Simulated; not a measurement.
# CsReAs4: a trial structure relaxed, part 2 of 4

The task: take a trial cell of CsReAs4 to zero force and stress.

DFT PBE, scalar-relativistic, plane waves, PAW. Earlier steps stand in the parts before.

## Step 4: Spin check on a coarse mesh

Contents of input.yaml:

```yaml
crystal:
  lattice:
    - [0.0, 4.0890720141, 4.0890720141]
    - [4.0890720141, 0.0, 4.0890720141]
    - [4.0890720141, 4.0890720141, 0.0]
  atoms:
    - { symbol: Cs, position: [0.25, 0.25, 0.25] }
    - { symbol: Re, position: [0.0, 0.0, 0.0], spin: 1.0 }
    - { symbol: As, position: [0.6346304098, 0.6346304098, 0.6346304098] }
    - { symbol: As, position: [0.6346304098, 0.6346304098, 0.0961087706] }
    - { symbol: As, position: [0.6346304098, 0.0961087706, 0.6346304098] }
    - { symbol: As, position: [0.0961087706, 0.6346304098, 0.6346304098] }
basis:
  ecutwfc: 420
kpoints:
  mp_grid: { grid: [4, 4, 4] }
hamiltonian:
  xc: pbe
scf:
  occupations: { method: gaussian, width: 0.1 }
  lower_state_search: "off"
output:
  forces: true
  stress: true
  eigenvalues: true
  populations: true
magnetization:
  spin_polarized: true
```

The run is started by

```sh
$ dft run input.yaml --threads 1 --pin off --max-ram 2560MiB --backend cpu --events-out ev --progress --plain --runs-dir out
```

The program printed, shortened:

```text
[...]
SCF converged after 15 iterations
Magnetization: 4.5028 μB (44.2514 up, 39.7486 down)
Absolute magnetization: 4.6519 μB (∫|ρ↑−ρ↓|, with the PAW one-centre terms)
Spin contamination: 0.1735 ħ² per cell (⟨S²⟩ above its minimum at these occupations)
[...]
        0.000000      -0.000000       3.253001
  P = ⅓ Tr σ = 3.2530 GPa (32.530 kbar)
--- Band table (eV; the first three rows and the last of 16) ---
[...]
--- Löwdin populations: 6 sites ---
  site symbol       q [e]    m [muB]
     0     Cs      8.2556     0.0556
     1     Re     14.5735     4.2107
     2     As     15.1756     0.0431
     3     As     15.1756     0.0431
     4     As     15.1756     0.0431
     5     As     15.1756     0.0431
  spilling = 0.005580 (of n_electrons = 84.000000)
```

Wall time 13 s (1 thread of Arm Neoverse V2, shared host); peak memory 0.41 GiB.

By site:

| atom | moment in the atom's sphere (μB) | Löwdin electrons |
| --- | --- | --- |
| Cs1 | 0.06 | 8.26 |
| Re2 | 3.77 | 14.57 |
| As3 | 0.04 | 15.18 |
| As4 | 0.04 | 15.18 |
| As5 | 0.04 | 15.18 |
| As6 | 0.04 | 15.18 |

The Löwdin counts miss 0.47 of the 84 electrons, which the atomic orbitals do not span, so they are no charges.

The same cell is solved with trial moments on Re. The largest site moment that stays is 3.77 μB and the cell's total 4.50 μB. The workflow keeps spin only above 0.25 μB on a site, so spin is kept from here on.

## Step 5: Full relaxation

The end of the coarse run is made exact in the group found at a tolerance of 0.06 Å and reduced to its primitive cell.

Edit input.yaml of step 4 so:

```diff
@@ -7,3 +7,3 @@
     - { symbol: Cs, position: [0.25, 0.25, 0.25] }
-    - { symbol: Re, position: [0.0, 0.0, 0.0], spin: 1.0 }
+    - { symbol: Re, position: [0.0, 0.0, 0.0], spin: 4.14 }
     - { symbol: As, position: [0.6346304098, 0.6346304098, 0.6346304098] }
@@ -15,3 +15,3 @@
 kpoints:
-  mp_grid: { grid: [4, 4, 4] }
+  mp_grid: { grid: [8, 8, 8] }
 hamiltonian:
@@ -20,3 +20,2 @@
   occupations: { method: gaussian, width: 0.1 }
-  lower_state_search: "off"
 output:
@@ -28 +27,6 @@
   spin_polarized: true
+relax:
+  adjacent_minimum: "off"
+  f_tol: 0.01
+  max_steps: 80
+  cell: { stress_tol: 0.05 }
```

The run is started by

```sh
$ dft run input.yaml --threads 1 --pin off --max-ram 2560MiB --backend cpu --events-out ev --progress --plain --runs-dir out
```

The program printed:

```text
Warning: RAYON_NUM_THREADS=1 ignored (pool sized by the plan → 1); use --threads N
[... 10 set-up lines as earlier in the session ...]
Crystal: 6 atoms, lattice volume = 136.743 Å³
Basis set: ecut = 420 eV, 2685 PW (Γ), exchange–correlation on 80×80×80 points (8 copies of the dense FFT grid, shifted against one another)
Bands: 53, of which v1, the nominal top of the filled ones, is band 42 counted from 1 (41 counted from 0)
[... 1 set-up line as earlier in the session ...]
Space group: F-43m (ITA 216), of the structure as read, at distance tolerance 5.2e-5 Å
Magnetic group: BNS 216.74 (UNI 1576), of the structure as read, at distance tolerance 5.2e-5 Å
k-points: 29 of 512 (time reversal used)
[... 7 set-up lines as earlier in the session ...]
Initial density: superposition of atomic densities (chi_scale 0.1, normalization cell, long waves kept (reshape's long-wave potential 0.00 eV rms))
Starting moments: Σ|m| = 4.14 μB on 1 of 6 sites
[... 2 set-up lines as earlier in the session ...]
iter 1 solved again at ethr=2.76e-3 eV; its pass at ethr=3.10e-3 eV (dr2=2.32e0 eV) is discarded
SCF iter   1: F=—  HF=-35957.903284 eV  |F-HF|=—  |Δ(HF+E_count)|=         —  Δρ=1.62e-2 (↑1.62e-2 ↓1.33e-2)  dr2=2.37e0  dr2_m=3.13e-2  M=3.902 μB ∫|m|=4.174 μB  β_m=0.30  ethr=2.76e-3  ⟨swp⟩=1.0  Hψ=14559  notcnv=0
Mixer restart at iter 1: flushing history
preconditioner: auto → Kerker (q_TF=auto, 2.515 Å⁻¹)  [metal: Δε(μ)=0.007 eV  Ē_g=8.442 eV  σ=0.100 eV  W_gap=0.04  n_scr=26 (ndim 8)  ℏωp=18.5 eV  f_vac=0.000  D(μ)=3.49/eV (n_scr^D=14)]
spin=Collinear: Kerker preconditioning applied to the charge; magnetization (m = ρ↑ − ρ↓) channel mixes plain (no charge-response kernel on spin).
SCF iter   2: F=—  HF=-35957.582610 eV  |F-HF|=—  |Δ(HF+E_count)|=   3.21e-1  Δρ=1.19e-2 (↑1.19e-2 ↓1.04e-2)  dr2=1.49e0  dr2_m=1.55e-2  M=3.875 μB ∫|m|=4.187 μB  β_m=0.65  ethr=2.76e-3  ⟨swp⟩=2.0  Hψ=3583  notcnv=0
SCF iter   3: F=—  HF=-35957.121426 eV  |F-HF|=—  |Δ(HF+E_count)|=   4.61e-1  Δρ=3.22e-3 (↑3.22e-3 ↓2.98e-3)  dr2=1.51e-1  dr2_m=3.65e-4  M=3.789 μB ∫|m|=4.231 μB  β_m=0.72  ethr=1.77e-3  ⟨swp⟩=3.3  Hψ=4750  notcnv=0  defer=7
SCF iter   4: F=—  HF=-35957.094689 eV  |F-HF|=—  |Δ(HF+E_count)|=         —  Δρ=1.32e-3 (↑1.32e-3 ↓1.24e-3)  dr2=2.13e-2  dr2_m=1.12e-4  M=3.808 μB ∫|m|=4.273 μB  β_m=0.72  ethr=1.80e-4  ⟨swp⟩=3.0  Hψ=6151  notcnv=0  defer=128
Mixer restart at iter 4: flushing history
SCF iter   5: F=—  HF=-35957.090583 eV  |F-HF|=—  |Δ(HF+E_count)|=   4.11e-3  Δρ=8.35e-4 (↑7.80e-4 ↓8.35e-4)  dr2=9.89e-3  dr2_m=5.41e-5  M=3.819 μB ∫|m|=4.289 μB  β_m=0.83  ethr=2.53e-5  ⟨swp⟩=2.0  Hψ=4408  notcnv=0  defer=128
SCF iter   6: F=—  HF=-35957.089676 eV  |F-HF|=—  |Δ(HF+E_count)|=   9.07e-4  Δρ=5.70e-4 (↑4.26e-4 ↓5.70e-4)  dr2=3.96e-3  dr2_m=4.01e-5  M=3.829 μB ∫|m|=4.306 μB  β_m=0.88  ethr=1.18e-5  ⟨swp⟩=3.0  Hψ=5429  notcnv=0  defer=130
SCF iter   7: F=—  HF=-35957.087924 eV  |F-HF|=—  |Δ(HF+E_count)|=   1.75e-3  Δρ=2.43e-4 (↑2.43e-4 ↓1.62e-4)  dr2=3.92e-4  dr2_m=4.87e-6  M=3.832 μB ∫|m|=4.314 μB  β_m=0.87  ethr=4.72e-6  ⟨swp⟩=2.0  Hψ=5292  notcnv=0  defer=130
SCF iter   8: F=—  HF=-35957.088183 eV  |F-HF|=—  |Δ(HF+E_count)|=   2.58e-4  Δρ=2.08e-4 (↑1.03e-4 ↓2.08e-4)  dr2=2.82e-4  dr2_m=6.24e-6  M=3.829 μB ∫|m|=4.311 μB  β_m=0.94  ethr=4.67e-7  ⟨swp⟩=2.0  Hψ=5297  notcnv=0  defer=130
SCF iter   9: F=—  HF=-35957.088274 eV  |F-HF|=—  |Δ(HF+E_count)|=   9.11e-5  Δρ=3.60e-5 (↑1.58e-5 ↓3.60e-5)  dr2=6.14e-6  dr2_m=3.57e-7  M=3.829 μB ∫|m|=4.311 μB  β_m=0.97  ethr=3.36e-7  ⟨swp⟩=2.0  Hψ=4424  notcnv=0  defer=130
SCF iter  10: F=—  HF=-35957.088275 eV  |F-HF|=—  |Δ(HF+E_count)|=   1.49e-6  Δρ=4.35e-6 (↑4.12e-6 ↓4.35e-6)  dr2=1.32e-7  dr2_m=1.12e-9  M=3.829 μB ∫|m|=4.311 μB  β_m=0.98  ethr=7.32e-9  ⟨swp⟩=2.0  Hψ=3597  notcnv=0  defer=130
SCF iter  11: F=—  HF=-35957.088275 eV  |F-HF|=—  |Δ(HF+E_count)|=   2.17e-8  Δρ=2.98e-6 (↑1.66e-6 ↓2.98e-6)  dr2=7.56e-8  dr2_m=7.80e-10  M=3.829 μB ∫|m|=4.311 μB  β_m=0.99  ethr=1.57e-10  ⟨swp⟩=2.1  Hψ=5318  notcnv=0  defer=130
SCF iter  12: F=-35957.088275 eV  HF=-35957.088275 eV  |F-HF|=1.53e-8  |Δ(HF+E_count)|=   8.35e-9  Δρ=1.20e-6 (↑9.04e-7 ↓1.20e-6)  dr2=1.69e-8  dr2_m=4.64e-11  M=3.829 μB ∫|m|=4.311 μB  ethr=9.00e-11  ⟨swp⟩=6.7  Hψ=10013  notcnv=0
SCF 1 converged in 12 iterations: F = -35957.088275 eV  dr2 = 1.69e-8
relax step   1: F+E_penalty+E_count = -35957.08827527 eV  Δ(F+E_penalty+E_count) = +0.000e0 eV  max|allowed force component| = 1.844e-1 eV/Å  Δτ_max = 0.0000 Å  P = +2.968 GPa  Ω = 136.743 Å³  (12 SCF iters, dr2 threshold 1.00e-7 eV, accepted)
[... from here on, the SCF cycles and remarks between the steps are left out ...]
relax step   2: F+E_penalty+E_count = -35957.33174338 eV  Δ(F+E_penalty+E_count) = -2.435e-1 eV  max|allowed force component| = 3.338e-1 eV/Å  Δτ_max = 0.0719 Å  P = -0.159 GPa  Ω = 151.007 Å³  energy of the carried Pulay correction = -2.447e-3 eV  (10 SCF iters, dr2 threshold 6.00e-7 eV, accepted)
relax step   3: F+E_penalty+E_count = -35956.84291949 eV  Δ(F+E_penalty+E_count) = +4.888e-1 eV  max|allowed force component| = 1.808e0 eV/Å  Δτ_max = 0.1954 Å  P = +7.131 GPa  Ω = 162.381 Å³  energy of the carried Pulay correction = -4.231e-3 eV  (11 SCF iters, dr2 threshold 6.00e-7 eV, rejected (line search))
relax step   4: F+E_penalty+E_count = -35957.41934657 eV  Δ(F+E_penalty+E_count) = -8.760e-2 eV  max|allowed force component| = 2.150e-1 eV/Å  Δτ_max = 0.0519 Å  P = -0.459 GPa  Ω = 158.622 Å³  energy of the carried Pulay correction = -3.657e-3 eV  (15 SCF iters, accepted)
relax step   5: F+E_penalty+E_count = -35957.44334867 eV  Δ(F+E_penalty+E_count) = -2.400e-2 eV  max|allowed force component| = 9.756e-2 eV/Å  Δτ_max = 0.0568 Å  P = +0.377 GPa  Ω = 165.166 Å³  energy of the carried Pulay correction = -4.648e-3 eV  (9 SCF iters, dr2 threshold 6.00e-7 eV, accepted)
relax step   6: F+E_penalty+E_count = -35957.44653059 eV  Δ(F+E_penalty+E_count) = -3.182e-3 eV  max|allowed force component| = 3.703e-5 eV/Å  Δτ_max = 0.0097 Å  P = -0.032 GPa  Ω = 164.892 Å³  energy of the carried Pulay correction = -4.607e-3 eV  (7 SCF iters, dr2 threshold 5.95e-7 eV, accepted)
relax step   7: F+E_penalty+E_count = -35957.45496139 eV  Δ(F+E_penalty+E_count) = -8.431e-3 eV  max|allowed force component| = 1.453e-3 eV/Å  Δτ_max = 0.0000 Å  P = +0.037 GPa  Ω = 164.892 Å³  stress off target by 3.69e-2 GPa  SCF on the basis re-selected at this cell (its energy is not comparable with the rows above)  (10 SCF iters)
basis re-selected at this cell: Δ(F+E_penalty+E_count) = -8.431e-3 eV, ΔP = +0.069 GPa vs the last step (what re-selecting the basis moved, of the pressure what is left beyond the Pulay correction that the steps carried, after the strain that the cell walked since its last selection, with what the two solves' SCF thresholds leave and, on support functions, any second-order correction that the steps lacked; it is no measure of the basis error at this ecutwfc). The dense FFT grid was sized anew with the basis: this SCF ran on 45×45×45 points, the steps before it on 40×40×40, so part of this shift can come from that change (see relax.cell in the input reference). This SCF's stress stands 3.69e-2 GPa from its target on what of the cell is left free (relax.cell.stress_tol is 5.00e-2 GPa) and its largest allowed force component is 1.45e-3 eV/Å (relax.f_tol is 1.00e-2 eV/Å): within both
SCF converged after 10 iterations
Magnetization: 4.0000 μB (44.0000 up, 40.0000 down)
Absolute magnetization: 4.7143 μB (∫|ρ↑−ρ↓|, with the PAW one-centre terms)
Spin contamination: 0.3524 ħ² per cell (⟨S²⟩ above its minimum at these occupations)
Per-site moments (μB) at R_I (Å): [(0.014588214109468324, 1.5179447507876), (3.9284721378518364, 1.4711413738194732), (-0.016142106282163577, 1.0490989376776496), (-0.016142106282163587, 1.0490989376776496), (-0.016142106282163525, 1.0490989376776496), (-0.016142106282163556, 1.0490989376776496)]
Free energy (F): -35957.454961 eV
Harris-Foulkes:  -35957.454961 eV  (|F-HF|=2.18e-11)
Internal energy: -35957.447669 eV  (E = F + TS)
E sigma→0 (E₀):  -35957.451315 eV
Entropy (-TS):   -0.007292 eV (-1.215 meV/atom)
Fermi energy:    9.219184 eV
--- Per-component energies (eV) ---
  E_band       = -1316.956511
  E_kinetic    = 1083.344051
  E_local      = -9890.723935  (includes V_loc(G=0)·N_el)
  E_nonlocal   = -2595.311754
  E_hartree    = 5029.607636
  E_xc         = -888.877754
  E_vxc        = -739.272486  (∫ρ·V_xc dr)
  E_paw        = -21066.049551  (= ΣΔE_a)
  E_vpaw       = 765.792435  (= ΣTr[D̂ρ^β])
  E_aug_tail   = -0.000049  (compensation charges beyond the density's cutoff)
  E_ewald      = -7629.436313
  E_smearing   = -0.007292  (= −TS)
  E_closure    = 0.000000  (closes the sum)
  Σ components = -35957.454961   (vs F -35957.454961, Δ=0.00e0)
--- Forces (eV/Å), atoms counted from 1 ---
  atom   1  Cs     0.00000000    -0.00000000     0.00000000
  atom   2  Re    -0.00000000     0.00000000    -0.00000000
  atom   3  As     0.00145268     0.00145268     0.00145268
  atom   4  As    -0.00145268    -0.00145268     0.00145268
  atom   5  As    -0.00145268     0.00145268    -0.00145268
  atom   6  As     0.00145268    -0.00145268    -0.00145268
  max |Σ_I F_I| component: 3.45e-17 eV/Å
--- Stress (GPa, compression-positive) ---
        0.036900       0.000000       0.000000
        0.000000       0.036900       0.000000
        0.000000       0.000000       0.036900
  P = ⅓ Tr σ = 0.0369 GPa (0.369 kbar)
--- Band table (eV; the first three rows and the last of 58) ---
  k-point 0 ↑: bands = ["-71.5599", "-33.6734", "-33.6734", "-33.6734", "-27.0235", "-26.9858", "-26.9858", "-26.9858", "-26.9779", "-26.9779", "-26.9175", "-26.9175", "-26.9175", "-26.9035", "-26.9035", "-26.9035", "-26.8971", "-26.8971", "-26.8971", "-26.8861", "-26.8861", "-26.8668", "-26.8668", "-26.8668", "-12.4174", "-5.2538", "-0.5815", "-0.5815", "-0.5815", "0.6589", "0.6589", "0.6589", "3.3724", "5.1902", "5.1902", "5.1902", "5.7496", "5.7496", "7.0549", "7.6133", "7.6133", "7.6133", "8.4534", "8.4534", "11.9606", "11.9606", "11.9606", "12.0019", "12.0019", "12.0019", "14.0115", "14.0115", "14.0115"]
[... 3 lines left out ...]
--- Relaxed structure (6 steps of the walk, 5 accepted, 1 SCFs on fresh bases) ---
  F+E_penalty+E_count = -35957.45496139 eV   max|allowed force component| = 1.453e-3 eV/Å   (the final SCF, on the basis selected at the relaxed cell)
  cell:  # Å, volume = 164.8925 Å³
    - [-7.230634200525204e-33, 4.352348226756732, 4.352348226756732]
    - [4.352348226756732, -7.567417325547684e-33, 4.352348226756732]
    - [4.352348226756732, 4.352348226756732, -1.5485079035769785e-33]
  atoms:
    - { symbol: Cs, position: [0.25, 0.25, 0.25] }
    - { symbol: Re, position: [-7.954387954628395e-19, 2.297934298003753e-19, -8.838208838476018e-20] }
    - { symbol: As, position: [0.6467015346006489, 0.6467015346006489, 0.6467015346006489] }
    - { symbol: As, position: [0.6467015346006489, 0.6467015346006489, 0.05989539619805295] }
    - { symbol: As, position: [0.6467015346006489, 0.05989539619805295, 0.6467015346006489] }
    - { symbol: As, position: [0.05989539619805295, 0.6467015346006489, 0.6467015346006489] }
--- Löwdin populations: 6 sites ---
  site symbol       q [e]    m [muB]
     0     Cs      8.3285     0.0153
     1     Re     14.8677     4.3412
     2     As     15.1028    -0.0837
     3     As     15.1028    -0.0837
     4     As     15.1028    -0.0837
     5     As     15.1028    -0.0837
  spilling = 0.004674 (of n_electrons = 84.000000)
```

Run time: 5.7 min. Hardware: 1 thread of Arm Neoverse V2, shared host; peak memory 0.68 GiB.

Step by step:

| step | E - E(step 1) (eV/cell) | largest force component (eV/Å) | pressure (GPa) | volume (Å³) |
| --- | --- | --- | --- | --- |
| 1 | 0.0000 | 0.1844 | 2.97 | 136.74 |
| 2 | -0.2435 | 0.3338 | -0.16 | 151.01 |
| 3 | 0.2454 | 1.8085 | 7.13 | 162.38 |
| 4 | -0.3311 | 0.2150 | -0.46 | 158.62 |
| 5 | -0.3551 | 0.0976 | 0.38 | 165.17 |
| 6 | -0.3583 | 0.0000 | -0.03 | 164.89 |
| 7 | -0.3667 | 0.0015 | 0.04 | 164.89 |

Step 1 is the start. Step 7 repeats the geometry before it on a plane-wave basis chosen anew for that cell, so its energy need not be comparable with the rows above. Step 3 was tried and not accepted.

Lengths and angles in the start's conventional setting:

|  | before | after | change |
| --- | --- | --- | --- |
| a (Å) | 8.178 | 8.705 | +6.4 % |
| b (Å) | 8.178 | 8.705 | +6.4 % |
| c (Å) | 8.178 | 8.705 | +6.4 % |
| volume (Å³/atom) | 22.79 | 27.48 | +20.6 % |
| shortest distance (Å) | 2.669 | 2.543 | -4.7 % |
| space group (0.01 Å) | F-43m | F-43m | same |

The run keeps the 24 symmetry operations of the start, so it could not have lowered the symmetry.

Per atom:

| atom | moment in the atom's sphere (μB) | Löwdin electrons |
| --- | --- | --- |
| Cs1 | 0.01 | 8.33 |
| Re2 | 3.93 | 14.87 |
| As3 | -0.02 | 15.10 |
| As4 | -0.02 | 15.10 |
| As5 | -0.02 | 15.10 |
| As6 | -0.02 | 15.10 |

The Löwdin counts miss 0.39 of the 84 electrons, which the atomic orbitals do not span, so they are no charges.

(Part 2 of 4 ends here.)
